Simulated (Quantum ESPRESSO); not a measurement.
# InSb3 (Pm-3m) in Quantum ESPRESSO: notebook

The runs below take InSb3 through single point, equation of state, with LDA.

All numbers are computed with Quantum ESPRESSO 7.5; they aren't measurements. Logs are shortened: lines on timing, memory, paths and dates and some standing lists are left out, and cuts for length are marked.

**1. The structure**

Symmetry: Pm-3m, No. 221, cubic system. Conventional cell: a = 4.806 Å, b = 4.806 Å, c = 4.806 Å, α = 90.00°, β = 90.00°, γ = 90.00°. Sb (site symmetry 4/mmm) has 8 Sb at 3.40 Å and 4 In at 3.40 Å as nearest neighbours. In (site symmetry m-3m) is surrounded by 12 Sb at 3.40 Å.

The cell comes from a database or a generator and needn't be the stable form of this composition.

**2. Single point, LDA, 26.09 Å³/atom**

File pw.in:

```
&CONTROL
  calculation = 'scf'
  prefix = 'pwscf'
  outdir = './tmp'
  pseudo_dir = './pseudo'
  tprnfor = .true.
  tstress = .true.
  disk_io = 'nowf'
/
&SYSTEM
  ibrav = 0
  nat = 4
  ntyp = 2
  ecutwfc = 56
  ecutrho = 448
  nbnd = 39
  occupations = 'smearing'
  smearing = 'fd'
  degauss = 0.00367493
/
&ELECTRONS
  conv_thr = 8d-10
  electron_maxstep = 120
  mixing_beta = 0.5
/
ATOMIC_SPECIES
Sb   121.7600 sb_lda_v1.4.uspp.F.UPF
In   114.8180 in_lda_v1.4.uspp.F.UPF
CELL_PARAMETERS angstrom
   4.7082503466    0.0000000000    0.0000000000
   0.0000000000    4.7082503466    0.0000000000
   0.0000000000    0.0000000000    4.7082503466
ATOMIC_POSITIONS crystal
Sb     0.5000000000    0.5000000000    0.0000000000
Sb     0.0000000000    0.5000000000    0.5000000000
Sb     0.5000000000    0.0000000000    0.5000000000
In     0.0000000000    0.0000000000    0.0000000000
K_POINTS automatic
6 6 6 0 0 0
```

Potentials or basis: GBRV 1.5 LDA.

Run with:

```
$ OMP_NUM_THREADS=1 mpirun -n 2 pw.x -nk 2 -in pw.in > pw.out
```

pw.out:

```text
This program is part of the open-source Quantum ESPRESSO suite
     for quantum simulation of materials; please cite
[... 6 lines left out ...]
     using ibrav=0 with symmetry is DISCOURAGED, use correct ibrav instead

     K-points division:     npool     =       2
     Subspace diagonalization in iterative solution of the eigenvalue problem:
     a serial algorithm will be used

     G-vector sticks info
     --------------------
     sticks:   dense  smooth     PW     G-vecs:    dense   smooth      PW
     Sum        2809    1413    421               112595    39847    6355

     Using Slab Decomposition

     bravais-lattice index     =            0
     lattice parameter (alat)  =       8.8973  a.u.
     unit-cell volume          =     704.3285 (a.u.)^3
     number of atoms/cell      =            4
     number of atomic types    =            2
     number of electrons       =        58.00
     number of Kohn-Sham states=           39
     kinetic-energy cutoff     =      56.0000  Ry
     charge density cutoff     =     448.0000  Ry
     scf convergence threshold =      8.0E-10
     mixing beta               =       0.5000
     number of iterations used =            8  plain     mixing
     Exchange-correlation=  SLA  PZ   NOGX NOGC
                           (   1   1   0   0   0   0   0)

     celldm(1)=   8.897304  celldm(2)=   0.000000  celldm(3)=   0.000000
     celldm(4)=   0.000000  celldm(5)=   0.000000  celldm(6)=   0.000000

     crystal axes: (cart. coord. in units of alat)
               a(1) = (   1.000000   0.000000   0.000000 )
               a(2) = (   0.000000   1.000000   0.000000 )
               a(3) = (   0.000000   0.000000   1.000000 )

     reciprocal axes: (cart. coord. in units 2 pi/alat)
               b(1) = (  1.000000  0.000000  0.000000 )
               b(2) = (  0.000000  1.000000  0.000000 )
               b(3) = (  0.000000  0.000000  1.000000 )

     PseudoPot. # 1 for Sb read from file:
     sb_lda_v1.4.uspp.F.UPF
     Pseudo is Ultrasoft + core correction, Zval = 15.0
     Generated by new atomic code, or converted to UPF format
     Using radial grid of  891 points,  6 beta functions with:
                l(1) =   0
                l(2) =   0
                l(3) =   1
                l(4) =   1
                l(5) =   2
                l(6) =   2
     Q(r) pseudized with  8 coefficients,  rinner =    1.350   1.350   1.350
                                                       1.350   1.350

     PseudoPot. # 2 for In read from file:
     in_lda_v1.4.uspp.F.UPF
     Pseudo is Ultrasoft + core correction, Zval = 13.0
     Generated by new atomic code, or converted to UPF format
     Using radial grid of  889 points,  6 beta functions with:
                l(1) =   0
                l(2) =   0
                l(3) =   1
                l(4) =   1
                l(5) =   2
                l(6) =   2
     Q(r) pseudized with  6 coefficients,  rinner =    1.400   1.400   1.400
                                                       1.400   1.400

     atomic species   valence    mass     pseudopotential
     Sb               15.00   121.76000     Sb( 1.00)
     In               13.00   114.81800     In( 1.00)

     48 Sym. Ops., with inversion, found

   Cartesian axes

     site n.     atom                  positions (alat units)
         1        Sb     tau(   1) = (   0.5000000   0.5000000   0.0000000  )
         2        Sb     tau(   2) = (   0.0000000   0.5000000   0.5000000  )
         3        Sb     tau(   3) = (   0.5000000   0.0000000   0.5000000  )
         4        In     tau(   4) = (   0.0000000   0.0000000   0.0000000  )

     number of k points=    20  Fermi-Dirac smearing, width (Ry)=  0.0037
                       cart. coord. in units 2pi/alat
        k(    1) = (   0.0000000   0.0000000   0.0000000), wk =   0.0092593
        k(    2) = (   0.0000000   0.0000000   0.1666667), wk =   0.0555556
        k(    3) = (   0.0000000   0.0000000   0.3333333), wk =   0.0555556
        k(    4) = (   0.0000000   0.0000000  -0.5000000), wk =   0.0277778
        k(    5) = (   0.0000000   0.1666667   0.1666667), wk =   0.1111111
        k(    6) = (   0.0000000   0.1666667   0.3333333), wk =   0.2222222
[... 12 lines left out ...]
        k(   19) = (   0.3333333  -0.5000000  -0.5000000), wk =   0.0555556
        k(   20) = (  -0.5000000  -0.5000000  -0.5000000), wk =   0.0092593

     Dense  grid:   112595 G-vectors     FFT dimensions: (  60,  60,  60)

     Smooth grid:    39847 G-vectors     FFT dimensions: (  45,  45,  45)

     Initial potential from superposition of free atoms

     starting charge      53.5000, renormalised to      58.0000
     Starting wfcs are   36 randomized atomic wfcs +    3 random wfcs

     Self-consistent Calculation

     iteration #  1     ecut=    56.00 Ry     beta= 0.50
     Davidson diagonalization with overlap
     ethr =  1.00E-02,  avg # of iterations =  6.3

     total energy              =    -685.46686394 Ry
     estimated scf accuracy    <       5.77404322 Ry

     iteration #  2     ecut=    56.00 Ry     beta= 0.50
     Davidson diagonalization with overlap
     ethr =  9.96E-03,  avg # of iterations =  2.0
[... 43 lines left out ...]
     total energy              =    -686.77339663 Ry
     estimated scf accuracy    <          2.7E-09 Ry

     iteration #  9     ecut=    56.00 Ry     beta= 0.50
     Davidson diagonalization with overlap
     ethr =  4.61E-12,  avg # of iterations =  2.0

     End of self-consistent calculation

          k = 0.0000 0.0000 0.0000 (  4945 PWs)   bands (ev):

   -17.6500 -17.6500 -17.6500 -17.6359 -17.6012 -17.6012 -17.5778 -17.5778
   -17.5778 -17.5649 -17.5649 -17.5332 -17.5232 -17.5232 -17.5232  -2.9461
    -2.9461  -2.9233  -2.9233  -2.9233  -1.1366   3.9953   3.9953   6.9642
     6.9642   6.9642   7.8262  11.9687  11.9687  11.9687  13.2955  13.2955
    13.2955  16.4570  16.4570  16.7145  16.9394  16.9394  16.9394

          k = 0.0000 0.0000 0.1667 (  4989 PWs)   bands (ev):
[... 57 lines left out ...]
   -17.6184 -17.6152 -17.6135 -17.5962 -17.5951 -17.5856 -17.5848 -17.5843
   -17.5818 -17.5805 -17.5726 -17.5688 -17.5527 -17.5523 -17.5502  -2.9689
    -2.9391  -2.9348  -2.9302  -2.9118   0.8561   1.4768   2.7448   5.1291
     8.5406   9.2487   9.4483   9.9565  10.6643  11.5121  11.7699  13.2210
    13.8362  14.0093  16.3222  16.5360  19.5047  19.8609  20.5661

          k = 0.0000-0.5000-0.5000 (  4972 PWs)   bands (ev):

   -17.6175 -17.6175 -17.5994 -17.5951 -17.5880 -17.5856 -17.5856 -17.5838
   -17.5838 -17.5822 -17.5761 -17.5718 -17.5680 -17.5487 -17.5487  -2.9779
    -2.9386  -2.9386  -2.9282  -2.9059   1.6952   1.7088   1.7088   4.5627
     8.9962   9.8301   9.8301  10.0855  10.3563  10.3563  11.0844  12.4864
    15.0013  15.2246  16.9997  16.9997  19.3081  19.3081  19.6130

          k = 0.1667 0.1667 0.1667 (  4986 PWs)   bands (ev):

   -17.6398 -17.6344 -17.6344 -17.6215 -17.5939 -17.5939 -17.5854 -17.5755
   -17.5755 -17.5706 -17.5706 -17.5511 -17.5393 -17.5393 -17.5283  -2.9364
    -2.9364  -2.9347  -2.9314  -2.9314  -0.5976   3.1747   3.1747   5.7064
     8.3890   8.3890   9.2703  10.4022  10.4022  11.5420  12.5491  13.5629
    13.5629  14.6348  17.1351  17.1351  17.2800  17.9509  17.9509
[... 27 lines left out ...]
   -17.6211 -17.6146 -17.6133 -17.6020 -17.5996 -17.5970 -17.5899 -17.5812
   -17.5771 -17.5746 -17.5688 -17.5670 -17.5573 -17.5481 -17.5399  -2.9674
    -2.9474  -2.9419  -2.9240  -2.9106   1.0249   1.6138   2.7700   5.2832
     7.1575   7.7854   9.0988  10.3224  11.0066  11.9652  13.1562  14.0666
    14.1061  14.8346  16.3686  16.7119  19.5815  19.7724  19.9600

          k = 0.1667-0.5000-0.5000 (  4984 PWs)   bands (ev):

   -17.6174 -17.6174 -17.6071 -17.6005 -17.6001 -17.6001 -17.5949 -17.5801
   -17.5770 -17.5736 -17.5736 -17.5680 -17.5529 -17.5442 -17.5442  -2.9759
    -2.9467  -2.9467  -2.9219  -2.9051   1.8253   1.8430   1.8430   4.7601
     7.5415   8.1728   8.1728   9.5180  11.8473  12.2930  12.2930  14.3402
    15.0616  15.2475  17.1581  17.1581  19.5068  19.5068  19.7939

          k = 0.3333 0.3333 0.3333 (  4941 PWs)   bands (ev):

   -17.6249 -17.6186 -17.6186 -17.6023 -17.6008 -17.6008 -17.5941 -17.5858
   -17.5720 -17.5720 -17.5669 -17.5669 -17.5483 -17.5483 -17.5310  -2.9599
    -2.9556  -2.9556  -2.9135  -2.9135   0.9362   2.4860   2.4860   5.2725
     7.1008   7.1584   7.1584   9.5896  12.6726  12.6726  14.0893  14.7963
    14.7963  14.8624  17.4449  17.4449  18.7011  18.8260  18.8260

          k = 0.3333 0.3333-0.5000 (  4960 PWs)   bands (ev):

   -17.6211 -17.6147 -17.6135 -17.6122 -17.6106 -17.6044 -17.5980 -17.5792
   -17.5717 -17.5708 -17.5686 -17.5653 -17.5469 -17.5396 -17.5341  -2.9657
    -2.9622  -2.9557  -2.9124  -2.9074   1.4995   1.9459   2.6616   5.5336
     6.2098   6.6371   7.5728   8.6924  12.9364  14.0330  14.4258  14.4277
    14.8262  16.3169  16.8203  17.3410  19.6125  19.7777  20.0856

          k = 0.3333-0.5000-0.5000 (  4960 PWs)   bands (ev):

   -17.6174 -17.6174 -17.6153 -17.6123 -17.6123 -17.6102 -17.6071 -17.5715
   -17.5707 -17.5693 -17.5693 -17.5682 -17.5376 -17.5359 -17.5359  -2.9720
    -2.9624  -2.9624  -2.9091  -2.9035   2.1451   2.1596   2.1596   5.3534
     6.1420   6.7791   6.7791   7.7667  14.0601  14.3620  14.3620  15.1911
    15.2948  16.7863  17.6402  17.6402  20.1304  20.1304  20.3309

          k =-0.5000-0.5000-0.5000 (  4896 PWs)   bands (ev):

   -17.6185 -17.6185 -17.6185 -17.6157 -17.6157 -17.6157 -17.6097 -17.5683
   -17.5683 -17.5682 -17.5682 -17.5682 -17.5320 -17.5320 -17.5320  -2.9700
    -2.9700  -2.9700  -2.9027  -2.9027   2.3550   2.3550   2.3550   5.5631
     6.2213   6.2213   6.2213   6.5020  15.2612  15.2612  15.3192  15.3192
    15.3192  18.1500  18.1500  18.1500  20.5236  20.5236  20.5236

     the Fermi energy is    11.5119 ev

!    total energy              =    -686.77339663 Ry
     estimated scf accuracy    <          5.1E-11 Ry
     smearing contrib. (-TS)   =      -0.00154885 Ry
     internal energy E=F+TS    =    -686.77184778 Ry

     The total energy is F=E-TS. E is the sum of the following terms:
     one-electron contribution =    -248.54317907 Ry
     hartree contribution      =     163.33288884 Ry
     xc contribution           =    -167.42628798 Ry
     ewald contribution        =    -434.13526958 Ry

     convergence has been achieved in   9 iterations

     Forces acting on atoms (cartesian axes, Ry/au):

     atom    1 type  1   force =     0.00000000    0.00000000    0.00000000
     atom    2 type  1   force =     0.00000000    0.00000000    0.00000000
     atom    3 type  1   force =     0.00000000    0.00000000    0.00000000
     atom    4 type  2   force =     0.00000000    0.00000000    0.00000000

     Total force =     0.000000     Total SCF correction =     0.000000

     Computing stress (Cartesian axis) and pressure

          total   stress  (Ry/bohr**3)                   (kbar)     P=       -6.18
  -0.00004201   0.00000000   0.00000000           -6.18        0.00        0.00
   0.00000000  -0.00004201   0.00000000            0.00       -6.18        0.00
   0.00000000   0.00000000  -0.00004201            0.00        0.00       -6.18

=------------------------------------------------------------------------------=
   JOB DONE.
=------------------------------------------------------------------------------=
```

Wall time 43 s (2 MPI ranks of Arm Neoverse V2, shared host); peak memory 0.58 GiB.

Results:

| Property | Result |
| --- | --- |
| Free energy | -9344.0281 eV |
| Pressure | -0.6 GPa |
| Band gap on the k mesh | none (metal or under the smearing width) |

**3. Single point, LDA, 26.65 Å³/atom**

pw.in: that of step 2 with these lines changed.

```diff
@@ -29,5 +29,5 @@
 CELL_PARAMETERS angstrom
-   4.7082503466    0.0000000000    0.0000000000
-   0.0000000000    4.7082503466    0.0000000000
-   0.0000000000    0.0000000000    4.7082503466
+   4.7414081316    0.0000000000    0.0000000000
+   0.0000000000    4.7414081316    0.0000000000
+   0.0000000000    0.0000000000    4.7414081316
 ATOMIC_POSITIONS crystal
```

Potentials or basis: GBRV 1.5 LDA.

Run with:

```
$ OMP_NUM_THREADS=1 mpirun -n 2 pw.x -nk 2 -in pw.in > pw.out
```

Run time: 43 s. Hardware: 2 MPI ranks of Arm Neoverse V2, shared host; peak memory 0.6 GiB.

Results (log left out):

* Free energy: -9344.0117 eV
* Pressure: -1.8 GPa
* Band gap on the k mesh: none (metal or under the smearing width)

**4. Single point, LDA, 27.20 Å³/atom**

pw.in: that of step 3 with these lines changed.

```diff
@@ -29,5 +29,5 @@
 CELL_PARAMETERS angstrom
-   4.7414081316    0.0000000000    0.0000000000
-   0.0000000000    4.7414081316    0.0000000000
-   0.0000000000    0.0000000000    4.7414081316
+   4.7741085314    0.0000000000    0.0000000000
+   0.0000000000    4.7741085314    0.0000000000
+   0.0000000000    0.0000000000    4.7741085314
 ATOMIC_POSITIONS crystal
```

Run with:

```
$ OMP_NUM_THREADS=1 mpirun -n 2 pw.x -nk 2 -in pw.in > pw.out
```

Wall time 44 s (2 MPI ranks of Arm Neoverse V2, shared host); peak memory 0.6 GiB.

It converged, with:

| Item | Value |
| --- | --- |
| Free energy | -9343.9799 eV |
| Pressure | -2.9 GPa |
| Band gap on the k mesh | none (metal or under the smearing width) |

**5. Single point, LDA, 27.76 Å³/atom**

pw.in: that of step 4 with these lines changed.

```diff
@@ -29,5 +29,5 @@
 CELL_PARAMETERS angstrom
-   4.7741085314    0.0000000000    0.0000000000
-   0.0000000000    4.7741085314    0.0000000000
-   0.0000000000    0.0000000000    4.7741085314
+   4.8063670000    0.0000000000    0.0000000000
+   0.0000000000    4.8063670000    0.0000000000
+   0.0000000000    0.0000000000    4.8063670000
 ATOMIC_POSITIONS crystal
```

Run with:

```
$ OMP_NUM_THREADS=1 mpirun -n 2 pw.x -nk 2 -in pw.in > pw.out
```

Wall time 44 s (2 MPI ranks of Arm Neoverse V2, shared host); peak memory 0.62 GiB.

It converged, with:

| Quantity | Value |
| --- | --- |
| Free energy | -9343.9339 eV |
| Pressure | -3.8 GPa |
| Band gap on the k mesh | none (metal or under the smearing width) |

**6. Single point, LDA, 28.31 Å³/atom**

pw.in: that of step 5 with these lines changed.

```diff
@@ -29,5 +29,5 @@
 CELL_PARAMETERS angstrom
-   4.8063670000    0.0000000000    0.0000000000
-   0.0000000000    4.8063670000    0.0000000000
-   0.0000000000    0.0000000000    4.8063670000
+   4.8381981727    0.0000000000    0.0000000000
+   0.0000000000    4.8381981727    0.0000000000
+   0.0000000000    0.0000000000    4.8381981727
 ATOMIC_POSITIONS crystal
```

Potentials or basis: GBRV 1.5 LDA.

Run with:

```
$ OMP_NUM_THREADS=1 mpirun -n 2 pw.x -nk 2 -in pw.in > pw.out
```

It took 40 s on 2 MPI ranks of Arm Neoverse V2, shared host; peak memory 0.62 GiB.

The run converged. Its results:

| Item | Value |
| --- | --- |
| Free energy | -9343.8760 eV |
| Pressure | -4.7 GPa |
| Band gap on the k mesh | none (metal or under the smearing width) |

**7. Single point, LDA, 28.87 Å³/atom**

pw.in: that of step 6 with these lines changed.

```diff
@@ -29,5 +29,5 @@
 CELL_PARAMETERS angstrom
-   4.8381981727    0.0000000000    0.0000000000
-   0.0000000000    4.8381981727    0.0000000000
-   0.0000000000    0.0000000000    4.8381981727
+   4.8696159243    0.0000000000    0.0000000000
+   0.0000000000    4.8696159243    0.0000000000
+   0.0000000000    0.0000000000    4.8696159243
 ATOMIC_POSITIONS crystal
```

Run with:

```
$ OMP_NUM_THREADS=1 mpirun -n 2 pw.x -nk 2 -in pw.in > pw.out
```

It took 45 s on 2 MPI ranks of Arm Neoverse V2, shared host; peak memory 0.64 GiB.

The run converged. Its results:

| Item | Value |
| --- | --- |
| Free energy | -9343.8075 eV |
| Pressure | -5.3 GPa |
| Band gap on the k mesh | none (metal or under the smearing width) |

**8. Single point, LDA, 29.42 Å³/atom**

pw.in: that of step 7 with these lines changed.

```diff
@@ -29,5 +29,5 @@
 CELL_PARAMETERS angstrom
-   4.8696159243    0.0000000000    0.0000000000
-   0.0000000000    4.8696159243    0.0000000000
-   0.0000000000    0.0000000000    4.8696159243
+   4.9006334225    0.0000000000    0.0000000000
+   0.0000000000    4.9006334225    0.0000000000
+   0.0000000000    0.0000000000    4.9006334225
 ATOMIC_POSITIONS crystal
```

Run with:

```
$ OMP_NUM_THREADS=1 mpirun -n 2 pw.x -nk 2 -in pw.in > pw.out
```

Run time: 46 s. Hardware: 2 MPI ranks of Arm Neoverse V2, shared host; peak memory 0.64 GiB.

The run converged. Its results:

```
Free energy            : -9343.7299 eV
Pressure               : -6.0 GPa
Band gap on the k mesh : none (metal or under the smearing width)
```

**9. Equation of state, LDA**

Potentials or basis: GBRV 1.5 LDA.

No new run: the results of the series are fitted here.

What came out:

```
Equilibrium volume : 25.87 Å³/atom (rough: see the caveat)
Bulk modulus       : 64 GPa (rough)
```

Energy against volume, from the lowest point:
| volume (Å³/atom) | energy (meV/atom) |
| --- | --- |
| 26.093 | 0.00 |
| 26.648 | 4.09 |
| 27.203 | 12.05 |
| 27.758 | 23.55 |
| 28.313 | 38.02 |
| 28.868 | 55.16 |
| 29.424 | 74.54 |

Caveat: the minimum lies near or beyond the end of the volumes run. Spin-orbit coupling is left out, which matters for the levels of Sb.
